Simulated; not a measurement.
# TeS2F2: from a guess to a relaxed structure, part 2 of 3

The task: take a trial cell of TeS2F2 to zero force and stress.

DFT PBE, scalar-relativistic, plane waves, PAW. Earlier steps stand in the parts before.

## Step 4: Full relaxation

The end of the coarse run is made exact in the group found at a tolerance of 0.06 Å and reduced to its primitive cell.

input.yaml

```yaml
crystal:
  lattice:
    - [-2.5123804206, 2.5123804206, 3.4191271689]
    - [2.5123804206, -2.5123804206, 3.4191271689]
    - [2.5123804206, 2.5123804206, -3.4191271689]
  atoms:
    - { symbol: Te, position: [0.0, 0.0, 0.0] }
    - { symbol: S, position: [0.75, 0.25, 0.5] }
    - { symbol: S, position: [0.25, 0.75, 0.5] }
    - { symbol: F, position: [0.3206317163, 0.3206317163, 0.0] }
    - { symbol: F, position: [0.6793682837, 0.6793682837, 0.0] }
basis:
  ecutwfc: 420
kpoints:
  mp_grid: { grid: [10, 10, 10] }
hamiltonian:
  xc: pbe
scf:
  occupations: { method: gaussian, width: 0.1 }
output:
  forces: true
  stress: true
  eigenvalues: true
  write_density: true
  write_potential: true
  elf: true
  volumetric_format: npy
relax:
  adjacent_minimum: "off"
  f_tol: 0.01
  max_steps: 80
  cell: { stress_tol: 0.05 }
```

Launch:

```sh
$ dft run input.yaml --threads 1 --pin off --max-ram 2560MiB --backend cpu --events-out ev --progress --plain --runs-dir out
```

Log:

```text
Warning: RAYON_NUM_THREADS=1 ignored (pool sized by the plan → 1); use --threads N
[... 10 set-up lines as earlier in the session ...]
Crystal: 5 atoms, lattice volume = 86.327 Å³
Basis set: ecut = 420 eV, 1719 PW (Γ), exchange–correlation on 72×72×72 points (8 copies of the dense FFT grid, shifted against one another)
Bands: 26, of which v1, the nominal top of the filled ones, is band 21 counted from 1 (20 counted from 0)
[... 1 set-up line as earlier in the session ...]
Space group: I4/mmm (ITA 139), of the structure as read, at distance tolerance 4.4e-5 Å
k-points: 102 of 1000
[... 10 set-up lines as earlier in the session ...]
SCF iter   1: F=—  HF=-10395.007501 eV  |F-HF|=—  |Δ(HF+E_count)|=         —  Δρ=4.01e-3  dr2=2.59e-2  ethr=1.77e-3  ⟨swp⟩=6.6  Hψ=13128  notcnv=0
preconditioner: auto → Kerker (q_TF=auto, 2.420 Å⁻¹)  [metal: Δε(μ)=0.001 eV  Ē_g=7.871 eV  σ=0.100 eV  W_gap=0.01  n_scr=14 (ndim 8)  ℏωp=21.1 eV  f_vac=0.002  D(μ)=3.82/eV (n_scr^D=26)]
SCF iter   2: F=—  HF=-10395.005280 eV  |F-HF|=—  |Δ(HF+E_count)|=   2.22e-3  Δρ=2.52e-3  dr2=1.09e-2  ethr=6.17e-5  ⟨swp⟩=1.0  Hψ=3468  notcnv=0
SCF iter   3: F=—  HF=-10395.003810 eV  |F-HF|=—  |Δ(HF+E_count)|=   1.47e-3  Δρ=5.15e-4  dr2=2.28e-4  ethr=2.60e-5  ⟨swp⟩=1.8  Hψ=3649  notcnv=0
SCF iter   4: F=—  HF=-10395.003752 eV  |F-HF|=—  |Δ(HF+E_count)|=   5.71e-5  Δρ=2.19e-4  dr2=2.96e-5  ethr=5.43e-7  ⟨swp⟩=2.0  Hψ=4462  notcnv=0
SCF iter   5: F=—  HF=-10395.003757 eV  |F-HF|=—  |Δ(HF+E_count)|=   4.09e-6  Δρ=3.04e-5  dr2=1.06e-6  ethr=7.04e-8  ⟨swp⟩=2.0  Hψ=4688  notcnv=0
SCF iter   6: F=-10395.003756 eV  HF=-10395.003756 eV  |F-HF|=3.44e-8  |Δ(HF+E_count)|=   1.15e-7  Δρ=7.20e-6  dr2=4.12e-8  ethr=2.38e-10  ⟨swp⟩=11.4  Hψ=21386  notcnv=0
SCF 1 converged in 6 iterations: F = -10395.003756 eV  dr2 = 4.12e-8
relax step   1: F+E_penalty+E_count = -10395.00375645 eV  Δ(F+E_penalty+E_count) = +0.000e0 eV  max|allowed force component| = 1.223e-2 eV/Å  Δτ_max = 0.0000 Å  P = -0.006 GPa  Ω = 86.327 Å³  (6 SCF iters, dr2 threshold 1.00e-7 eV, accepted)
Crystal: 5 atoms, lattice volume = 86.263 Å³
Basis set: ecut = 420 eV, 1703 PW (Γ), exchange–correlation on 72×72×72 points (8 copies of the dense FFT grid, shifted against one another)
[... 2 set-up lines as earlier in the session ...]
iter 1 solved again at ethr=3.27e-6 eV; its pass at ethr=3.10e-3 eV (dr2=1.37e-3 eV) is discarded
SCF iter   1: F=—  HF=-10395.005551 eV  |F-HF|=—  |Δ(HF+E_count)|=         —  Δρ=1.37e-3  dr2=1.17e-3  ethr=3.27e-6  ⟨swp⟩=2.0  Hψ=13703  notcnv=0
preconditioner: auto → Kerker (q_TF=auto, 2.420 Å⁻¹)  [metal: Δε(μ)=0.012 eV  Ē_g=7.889 eV  σ=0.100 eV  W_gap=0.07  n_scr=14 (ndim 8)  ℏωp=21.2 eV  f_vac=0.002  D(μ)=4.28/eV (n_scr^D=42)]
SCF iter   2: F=—  HF=-10395.005304 eV  |F-HF|=—  |Δ(HF+E_count)|=   2.47e-4  Δρ=6.27e-4  dr2=2.84e-4  ethr=2.78e-6  ⟨swp⟩=1.0  Hψ=2652  notcnv=0
SCF iter   3: F=—  HF=-10395.005211 eV  |F-HF|=—  |Δ(HF+E_count)|=   9.29e-5  Δρ=1.08e-4  dr2=1.45e-5  ethr=6.76e-7  ⟨swp⟩=2.6  Hψ=4063  notcnv=0
SCF iter   4: F=—  HF=-10395.005208 eV  |F-HF|=—  |Δ(HF+E_count)|=   3.41e-6  Δρ=4.97e-5  dr2=1.95e-6  ethr=3.46e-8  ⟨swp⟩=2.0  Hψ=3523  notcnv=0
iter 5 did not close the SCF: its close was put off for the readings that it lacked (scf_convergence_deferred on its scf_iter line)
SCF iter   5: F=-10395.005208 eV  HF=-10395.005208 eV  |F-HF|=9.94e-8  |Δ(HF+E_count)|=   2.08e-7  Δρ=1.32e-5  dr2=2.06e-7  ethr=4.63e-9  ⟨swp⟩=2.6  Hψ=4337  notcnv=0
SCF iter   6: F=-10395.005208 eV  HF=-10395.005208 eV  |F-HF|=4.83e-9  |Δ(HF+E_count)|=   1.59e-7  Δρ=3.78e-6  dr2=1.78e-8  ethr=4.89e-10  ⟨swp⟩=7.5  Hψ=19021  notcnv=0
SCF 2 converged in 6 iterations: F = -10395.005208 eV  dr2 = 1.78e-8
relax step   2: F+E_penalty+E_count = -10395.00520816 eV  Δ(F+E_penalty+E_count) = -1.452e-3 eV  max|allowed force component| = 2.947e-2 eV/Å  Δτ_max = 0.0068 Å  P = +0.012 GPa  Ω = 86.263 Å³  energy of the carried Pulay correction = +1.140e-4 eV  (6 SCF iters, dr2 threshold 4.88e-7 eV, accepted)
Crystal: 5 atoms, lattice volume = 85.964 Å³
Basis set: ecut = 420 eV, 1683 PW (Γ), exchange–correlation on 72×72×72 points (8 copies of the dense FFT grid, shifted against one another)
iter 1 solved again at ethr=4.60e-4 eV; its pass at ethr=3.10e-3 eV (dr2=1.93e-1 eV) is discarded
SCF iter   1: F=—  HF=-10395.073921 eV  |F-HF|=—  |Δ(HF+E_count)|=         —  Δρ=1.76e-2  dr2=1.92e-1  ethr=4.60e-4  ⟨swp⟩=1.0  Hψ=16673  notcnv=0
preconditioner: auto → Kerker (q_TF=auto, 2.421 Å⁻¹)  [metal: Δε(μ)=0.001 eV  Ē_g=7.997 eV  σ=0.100 eV  W_gap=0.01  n_scr=14 (ndim 8)  ℏωp=21.2 eV  f_vac=0.001  D(μ)=6.29/eV (n_scr^D=62)]
SCF iter   2: F=—  HF=-10395.040005 eV  |F-HF|=—  |Δ(HF+E_count)|=   3.39e-2  Δρ=7.36e-3  dr2=4.01e-2  ethr=4.58e-4  ⟨swp⟩=1.9  Hψ=2742  notcnv=0
SCF iter   3: F=—  HF=-10395.030157 eV  |F-HF|=—  |Δ(HF+E_count)|=   9.85e-3  Δρ=1.05e-3  dr2=1.34e-3  ethr=9.54e-5  ⟨swp⟩=2.0  Hψ=3885  notcnv=0
SCF iter   4: F=—  HF=-10395.029988 eV  |F-HF|=—  |Δ(HF+E_count)|=   1.68e-4  Δρ=4.13e-4  dr2=1.30e-4  ethr=3.19e-6  ⟨swp⟩=1.9  Hψ=3890  notcnv=0
SCF iter   5: F=—  HF=-10395.030014 eV  |F-HF|=—  |Δ(HF+E_count)|=   2.52e-5  Δρ=7.38e-5  dr2=5.00e-6  ethr=3.09e-7  ⟨swp⟩=2.3  Hψ=4264  notcnv=0
SCF iter   6: F=-10395.030020 eV  HF=-10395.030020 eV  |F-HF|=1.25e-7  |Δ(HF+E_count)|=   5.86e-6  Δρ=1.68e-5  dr2=4.63e-7  ethr=1.19e-9  ⟨swp⟩=12.0  Hψ=22132  notcnv=0
SCF 3 converged in 6 iterations: F = -10395.030020 eV  dr2 = 4.63e-7
relax step   3: F+E_penalty+E_count = -10395.03001967 eV  Δ(F+E_penalty+E_count) = -2.481e-2 eV  max|allowed force component| = 1.785e-2 eV/Å  Δτ_max = 0.0283 Å  P = +1.537 GPa  Ω = 85.964 Å³  energy of the carried Pulay correction = +6.443e-4 eV  (6 SCF iters, dr2 threshold 5.00e-7 eV, accepted)
[... from here on, the SCF cycles and remarks between the steps are left out ...]
relax step   4: F+E_penalty+E_count = -10395.00317441 eV  Δ(F+E_penalty+E_count) = +2.685e-2 eV  max|allowed force component| = 6.474e-1 eV/Å  Δτ_max = 0.0330 Å  P = -0.976 GPa  Ω = 90.771 Å³  energy of the carried Pulay correction = -7.674e-3 eV  (7 SCF iters, dr2 threshold 5.00e-7 eV, rejected (line search))
relax step   5: F+E_penalty+E_count = -10394.99030961 eV  Δ(F+E_penalty+E_count) = +3.971e-2 eV  max|allowed force component| = 2.652e-1 eV/Å  Δτ_max = 0.0179 Å  P = -3.029 GPa  Ω = 91.619 Å³  energy of the carried Pulay correction = -9.096e-3 eV  (10 SCF iters, rejected (line search))
relax step   6: F+E_penalty+E_count = -10395.04012864 eV  Δ(F+E_penalty+E_count) = -1.011e-2 eV  max|allowed force component| = 3.047e-2 eV/Å  Δτ_max = 0.0072 Å  P = +0.367 GPa  Ω = 87.801 Å³  energy of the carried Pulay correction = -2.589e-3 eV  (10 SCF iters, accepted)
relax step   7: F+E_penalty+E_count = -10395.04295768 eV  Δ(F+E_penalty+E_count) = -2.829e-3 eV  max|allowed force component| = 2.070e-2 eV/Å  Δτ_max = 0.0071 Å  P = +0.182 GPa  Ω = 88.686 Å³  energy of the carried Pulay correction = -4.122e-3 eV  (6 SCF iters, dr2 threshold 5.00e-7 eV, accepted)
relax step   8: F+E_penalty+E_count = -10395.04271994 eV  Δ(F+E_penalty+E_count) = +2.377e-4 eV  max|allowed force component| = 3.002e-3 eV/Å  Δτ_max = 0.0028 Å  P = -0.015 GPa  Ω = 88.955 Å³  energy of the carried Pulay correction = -4.585e-3 eV  (6 SCF iters, dr2 threshold 1.76e-7 eV, accepted)
relax step   9: F+E_penalty+E_count = -10395.06317202 eV  Δ(F+E_penalty+E_count) = -2.045e-2 eV  max|allowed force component| = 3.033e-3 eV/Å  Δτ_max = 0.0000 Å  P = +0.362 GPa  Ω = 88.955 Å³  stress off target by 5.81e-1 GPa  SCF on the basis re-selected at this cell (its energy is not comparable with the rows above)  (7 SCF iters)
relax step  10: F+E_penalty+E_count = -10395.06543094 eV  Δ(F+E_penalty+E_count) = -2.259e-3 eV  max|allowed force component| = 8.094e-2 eV/Å  Δτ_max = 0.0024 Å  P = +0.402 GPa  Ω = 89.898 Å³  energy of the carried Pulay correction = -1.919e-3 eV  (6 SCF iters, dr2 threshold 5.00e-7 eV, accepted)
relax step  11: F+E_penalty+E_count = -10395.06456205 eV  Δ(F+E_penalty+E_count) = +8.689e-4 eV  max|allowed force component| = 7.219e-2 eV/Å  Δτ_max = 0.0062 Å  P = -0.159 GPa  Ω = 90.704 Å³  energy of the carried Pulay correction = -3.392e-3 eV  (6 SCF iters, dr2 threshold 5.00e-7 eV, accepted)
relax step  12: F+E_penalty+E_count = -10395.06510140 eV  Δ(F+E_penalty+E_count) = -5.393e-4 eV  max|allowed force component| = 3.172e-3 eV/Å  Δτ_max = 0.0038 Å  P = -0.008 GPa  Ω = 90.568 Å³  energy of the carried Pulay correction = -3.134e-3 eV  (6 SCF iters, dr2 threshold 3.26e-7 eV, accepted)
relax step  13: F+E_penalty+E_count = -10395.06928153 eV  Δ(F+E_penalty+E_count) = -4.180e-3 eV  max|allowed force component| = 3.513e-3 eV/Å  Δτ_max = 0.0000 Å  P = +0.081 GPa  Ω = 90.568 Å³  stress off target by 1.22e-1 GPa  SCF on the basis re-selected at this cell (its energy is not comparable with the rows above)  (6 SCF iters)
relax step  14: F+E_penalty+E_count = -10395.06893522 eV  Δ(F+E_penalty+E_count) = +3.463e-4 eV  max|allowed force component| = 1.179e-3 eV/Å  Δτ_max = 0.0002 Å  P = +0.022 GPa  Ω = 90.856 Å³  energy of the carried Pulay correction = -5.586e-4 eV  (6 SCF iters, dr2 threshold 3.74e-8 eV, accepted)
iter 1 solved again at ethr=1.28e-7 eV; its pass at ethr=3.10e-3 eV (dr2=5.36e-5 eV) is discarded
SCF iter   1: F=—  HF=-10395.069523 eV  |F-HF|=—  |Δ(HF+E_count)|=         —  Δρ=4.47e-5  dr2=1.83e-7  ethr=1.28e-7  ⟨swp⟩=3.2  Hψ=20286  notcnv=0
preconditioner: auto → Kerker (q_TF=auto, 2.399 Å⁻¹)  [metal: Δε(μ)=0.004 eV  Ē_g=7.795 eV  σ=0.100 eV  W_gap=0.02  n_scr=18 (ndim 8)  ℏωp=20.6 eV  f_vac=0.006  D(μ)=6.58/eV (n_scr^D=62)]
SCF iter   2: F=—  HF=-10395.069536 eV  |F-HF|=—  |Δ(HF+E_count)|=   1.23e-5  Δρ=2.16e-5  dr2=3.64e-8  ethr=4.35e-10  ⟨swp⟩=2.2  Hψ=4693  notcnv=0
SCF iter   3: F=—  HF=-10395.069539 eV  |F-HF|=—  |Δ(HF+E_count)|=   3.62e-6  Δρ=4.06e-6  dr2=3.54e-9  ethr=8.66e-11  ⟨swp⟩=2.1  Hψ=3763  notcnv=0
SCF iter   4: F=—  HF=-10395.069539 eV  |F-HF|=—  |Δ(HF+E_count)|=   1.06e-7  Δρ=6.35e-7  dr2=7.22e-10  ethr=8.42e-12  ⟨swp⟩=2.3  Hψ=3885  notcnv=0
iter 5 did not close the SCF: its close was put off for the readings that it lacked (scf_convergence_deferred on its scf_iter line)
SCF iter   5: F=-10395.069539 eV  HF=-10395.069539 eV  |F-HF|=1.46e-11  |Δ(HF+E_count)|=  9.20e-10  Δρ=1.51e-7  dr2=4.09e-11  ethr=1.72e-12  ⟨swp⟩=2.0  Hψ=3840  notcnv=0
SCF iter   6: F=-10395.069539 eV  HF=-10395.069539 eV  |F-HF|=1.82e-12  |Δ(HF+E_count)|=  5.46e-12  Δρ=4.30e-8  dr2=2.56e-12  ethr=1.00e-12  ⟨swp⟩=5.1  Hψ=12933  notcnv=0
SCF 15 converged in 6 iterations: F = -10395.069539 eV  dr2 = 2.56e-12
relax step  15: F+E_penalty+E_count = -10395.06953946 eV  Δ(F+E_penalty+E_count) = -6.042e-4 eV  max|allowed force component| = 1.090e-3 eV/Å  Δτ_max = 0.0000 Å  P = +0.027 GPa  Ω = 90.856 Å³  stress off target by 3.96e-2 GPa  SCF on the basis re-selected at this cell (its energy is not comparable with the rows above)  (6 SCF iters)
basis re-selected at this cell: Δ(F+E_penalty+E_count) = -6.042e-4 eV, ΔP = +0.005 GPa vs the last step (what re-selecting the basis moved, of the pressure what is left beyond the Pulay correction that the steps carried, after the strain that the cell walked since its last selection, with what the two solves' SCF thresholds leave and, on support functions, any second-order correction that the steps lacked; it is no measure of the basis error at this ecutwfc). This SCF's stress stands 3.96e-2 GPa from its target on what of the cell is left free (relax.cell.stress_tol is 5.00e-2 GPa) and its largest allowed force component is 1.09e-3 eV/Å (relax.f_tol is 1.00e-2 eV/Å): within both
SCF converged after 6 iterations
Free energy (F): -10395.069539 eV
Harris-Foulkes:  -10395.069539 eV  (|F-HF|=1.82e-12)
Internal energy: -10395.036620 eV  (E = F + TS)
E sigma→0 (E₀):  -10395.053080 eV
Entropy (-TS):   -0.032920 eV (-6.584 meV/atom)
Fermi energy:    5.845294 eV
--- Per-component energies (eV) ---
  E_band       = -353.901500
  E_kinetic    = 796.057809
  E_local      = -2840.066794  (includes V_loc(G=0)·N_el)
  E_nonlocal   = -106.113740
  E_hartree    = 1395.105973
  E_xc         = -471.774978
  E_vxc        = -475.081730  (∫ρ·V_xc dr)
  E_paw        = -6261.664208  (= ΣΔE_a)
  E_vpaw       = -518.912859  (= ΣTr[D̂ρ^β])
  E_aug_tail   = 0.003861  (compensation charges beyond the density's cutoff)
  E_ewald      = -2906.584541
  E_smearing   = -0.032920  (= −TS)
  E_closure    = 0.000000  (closes the sum)
  Σ components = -10395.069539   (vs F -10395.069539, Δ=0.00e0)
--- Forces (eV/Å), atoms counted from 1 ---
  atom   1  Te     0.00000000     0.00000000    -0.00000000
  atom   2  S      0.00000000     0.00000000     0.00000000
  atom   3  S      0.00000000     0.00000000     0.00000000
  atom   4  F     -0.00000000    -0.00000000    -0.00108967
  atom   5  F      0.00000000     0.00000000     0.00108967
  max |Σ_I F_I| component: 1.73e-17 eV/Å
--- Stress (GPa, compression-positive) ---
        0.039628       0.000000       0.000000
        0.000000       0.039628       0.000000
        0.000000      -0.000000       0.002252
  P = ⅓ Tr σ = 0.0272 GPa (0.272 kbar)
--- Band table (eV; the first three rows and the last of 102) ---
  k-point 0: bands = ["-32.1783", "-32.1451", "-32.1451", "-32.1122", "-32.1000", "-16.7237", "-16.2191", "-7.0147", "-4.9464", "-3.9873", "1.0176", "1.2936", "1.2936", "1.5100", "1.5100", "2.4049", "2.8306", "4.1953", "4.1953", "5.9823", "5.9823", "6.5482", "6.8337", "6.8337", "10.8906", "11.3916"]
  k-point 1: bands = ["-32.1783", "-32.1451", "-32.1451", "-32.1122", "-32.1000", "-16.7193", "-16.2210", "-6.9776", "-4.9809", "-4.1012", "0.9762", "1.3363", "1.3419", "1.6269", "1.6283", "2.4046", "2.6072", "4.2917", "4.4518", "5.8555", "5.9620", "6.5595", "6.6535", "6.7945", "10.9765", "11.6315"]
  k-point 2: bands = ["-32.1783", "-32.1451", "-32.1450", "-32.1122", "-32.1000", "-16.7079", "-16.2261", "-6.8673", "-5.0680", "-4.4043", "0.9170", "1.4485", "1.4775", "1.8980", "1.9485", "2.2272", "2.3988", "4.5285", "4.8563", "5.5251", "5.9010", "6.2441", "6.5886", "6.7701", "11.1801", "12.2461"]
  k-point 101: bands = ["-32.1785", "-32.1449", "-32.1449", "-32.1121", "-32.1001", "-16.6479", "-16.2705", "-5.8678", "-5.4784", "-5.3108", "-0.0326", "-0.0326", "1.2685", "2.2910", "2.3079", "2.3079", "3.5591", "4.4828", "4.4828", "6.2974", "6.2974", "6.8378", "8.1303", "8.1303", "10.6466", "14.0990"]
--- Relaxed structure (12 steps of the walk, 10 accepted, 3 SCFs on fresh bases) ---
  F+E_penalty+E_count = -10395.06953946 eV   max|allowed force component| = 1.090e-3 eV/Å   (the final SCF, on the basis selected at the relaxed cell)
  cell:  # Å, volume = 90.8561 Å³
    - [-2.685512161836285, 2.685512161836285, 3.149486684637665]
    - [2.685512161836285, -2.685512161836285, 3.149486684637665]
    - [2.685512161836285, 2.685512161836285, -3.149486684637665]
  atoms:
    - { symbol: Te, position: [1.7757550000318216e-19, 1.7757550000318206e-19, -4.4676993838581334e-35] }
    - { symbol: S, position: [0.7500000000000001, 0.24999999999999994, 0.5000000000000001] }
    - { symbol: S, position: [0.24999999999999994, 0.7500000000000001, 0.5000000000000001] }
    - { symbol: F, position: [0.3253661469294711, 0.3253661469294711, 1.8706676317968029e-35] }
    - { symbol: F, position: [0.674633853070529, 0.674633853070529, -1.5653135981237822e-34] }
```

Wall time 3.2 min (1 thread of Arm Neoverse V2, shared host); peak memory 0.5 GiB.

The steps of the relaxation:

| step | E - E(step 1) (eV/cell) | largest force component (eV/Å) | pressure (GPa) | volume (Å³) |
| --- | --- | --- | --- | --- |
| 1 | 0.0000 | 0.0122 | -0.01 | 86.33 |
| 2 | -0.0015 | 0.0295 | 0.01 | 86.26 |
| 3 | -0.0263 | 0.0179 | 1.54 | 85.96 |
| 4 | 0.0006 | 0.6474 | -0.98 | 90.77 |
| 5 | 0.0134 | 0.2652 | -3.03 | 91.62 |
| 6 | -0.0364 | 0.0305 | 0.37 | 87.80 |
| 7 | -0.0392 | 0.0207 | 0.18 | 88.69 |
| 8 | -0.0390 | 0.0030 | -0.01 | 88.95 |
| 9 | -0.0594 | 0.0030 | 0.36 | 88.95 |
| 10 | -0.0617 | 0.0809 | 0.40 | 89.90 |
| 11 | -0.0608 | 0.0722 | -0.16 | 90.70 |
| 12 | -0.0613 | 0.0032 | -0.01 | 90.57 |
| 13 | -0.0655 | 0.0035 | 0.08 | 90.57 |
| 14 | -0.0652 | 0.0012 | 0.02 | 90.86 |
| 15 | -0.0658 | 0.0011 | 0.03 | 90.86 |

Step 1 is the start. Steps 9, 13, 15 each repeat the geometry before them on a plane-wave basis chosen anew, so the energy can jump there without any move. Steps 4, 5 were tried and not accepted.

Lengths and angles in the start's conventional setting:

|  | before | after | change |
| --- | --- | --- | --- |
| a (Å) | 5.025 | 5.371 | +6.9 % |
| b (Å) | 5.025 | 5.371 | +6.9 % |
| c (Å) | 6.838 | 6.299 | -7.9 % |
| volume (Å³/atom) | 17.27 | 18.17 | +5.2 % |
| shortest distance (Å) | 2.193 | 2.049 | -6.5 % |
| space group (0.01 Å) | I4/mmm | I4/mmm | same |

The run keeps the 16 symmetry operations of the start, so it could not have lowered the symmetry.

The maps below are laid out on this run's own conventional cell (a, b, c = 5.371, 5.371, 6.299 Å).

Density in a lattice plane of the grid's cell (edges 5.37 and 6.30 Å, at 0.000 of the third edge), which holds Te and S and F.

Ten even steps from '0' (0.02 e/Å³) to '9' (17.52 e/Å³):
```
64200000000000000024
21000000000000000001
00000000000000000000
00000000000000000000
21000000000000000001
64100000000000000014
64100000000000000014
21000000000000000001
00000000000000000000
00000000000000000000
00000000000000000000
21000000000000000001
64100000000000000014
64100000000000000014
21000000000000000001
00000000000000000000
00000000000000000000
21000000000000000001
64200000000000000024
97300000000000000037
```
Columns run along the first of these edges and rows up along the second, over one cell in 20 and 20 even steps from the bottom left corner. Atoms in the plane (fractional): Te at (0.00, 0.00), S at (0.50, 0.75), S at (0.50, 0.25), F at (0.00, 0.33), F at (0.00, 0.67).

ELF in the same plane.

Ten even steps from '0' (0.01) to '9' (0.88):
```
00355533444443355530
23444346888886434443
33222369998999632223
65311389952599831135
88741289820289721478
57961169852589611697
68972048988898402798
99861025788875201689
65420002344432000245
00000000111110000000
65420002344432000245
99861025788875201689
68972048988898402798
57961169852589611697
88741279820289821478
65311389952599831135
33222369998999632223
23444346888886434443
00355533444443355530
30256632111112366520
```
Columns run along the first of these edges and rows up along the second, over one cell in 20 and 20 even steps from the bottom left corner. Atoms in the plane (fractional): Te at (0.00, 0.00), S at (0.50, 0.75), S at (0.50, 0.25), F at (0.00, 0.33), F at (0.00, 0.67).

Both are smooth fields of the valence electrons: close to the nuclei they are not physical.

Outside the cores ELF peaks at 0.89 in the shell around S, 0.8 Å from S; 0.83 beside F, off the lines to its neighbours, 0.5 Å from F; 0.58 beside Te, off the lines to its neighbours, 1.2 Å from Te.

## Step 5: Variant: ecutwfc 550 eV

input.yaml

```yaml
crystal:
  lattice:
    - [-2.6855121618, 2.6855121618, 3.1494866846]
    - [2.6855121618, -2.6855121618, 3.1494866846]
    - [2.6855121618, 2.6855121618, -3.1494866846]
  atoms:
    - { symbol: Te, position: [0.0, 0.0, 0.0] }
    - { symbol: S, position: [0.75, 0.25, 0.5] }
    - { symbol: S, position: [0.25, 0.75, 0.5] }
    - { symbol: F, position: [0.3253661469, 0.3253661469, 0.0] }
    - { symbol: F, position: [0.6746338531, 0.6746338531, 0.0] }
basis:
  ecutwfc: "550 eV"
kpoints:
  mp_grid: { grid: [10, 10, 10] }
hamiltonian:
  xc: pbe
scf:
  occupations: { method: gaussian, width: 0.1 }
output:
  forces: true
  eigenvalues: true
  stress: true
```

Launch:

```sh
$ dft run input.yaml --threads 1 --pin off --max-ram 2560MiB --backend cpu --events-out ev --progress --plain --runs-dir out
```

Log, cut to the lines that bear on the results:

```text
Warning: RAYON_NUM_THREADS=1 ignored (pool sized by the plan → 1); use --threads N
[...]
[... 5 set-up lines as earlier in the session ...]
[...]
Crystal: 5 atoms, lattice volume = 90.856 Å³
[...]
  atom   2  S     -0.00000000     0.00000000     0.00000000
  atom   3  S      0.00000000     0.00000000     0.00000000
  atom   4  F      0.00000000     0.00000000    -0.00255341
  atom   5  F      0.00000000    -0.00000000     0.00255341
[...]
--- Stress (GPa, compression-positive) ---
        0.043007       0.000000       0.000000
        0.000000       0.043007       0.000000
        0.000000      -0.000000      -0.013152
  P = ⅓ Tr σ = 0.0243 GPa (0.243 kbar)
--- Band table (eV; the first three rows and the last of 102) ---
[... band rows left out ...]
[...]
```

Wall time 15 s (1 thread of Arm Neoverse V2, shared host); peak memory 0.54 GiB.

```
    run     ending  energy change  pressure (GPa)  gap (eV)  force (eV/Å)  cycles     time
 step 4  converged              0             0.0      0.00          0.00       -  3.2 min
variant  converged  -2.3 meV/atom             0.0      0.00          0.00       7     15 s
```

Changing the cutoff moves the energy by -2.3 meV/atom. More plane waves (550 against 420 eV) lower the energy, so the reference carries about that much basis error.

(Part 2 of 3 ends here.)
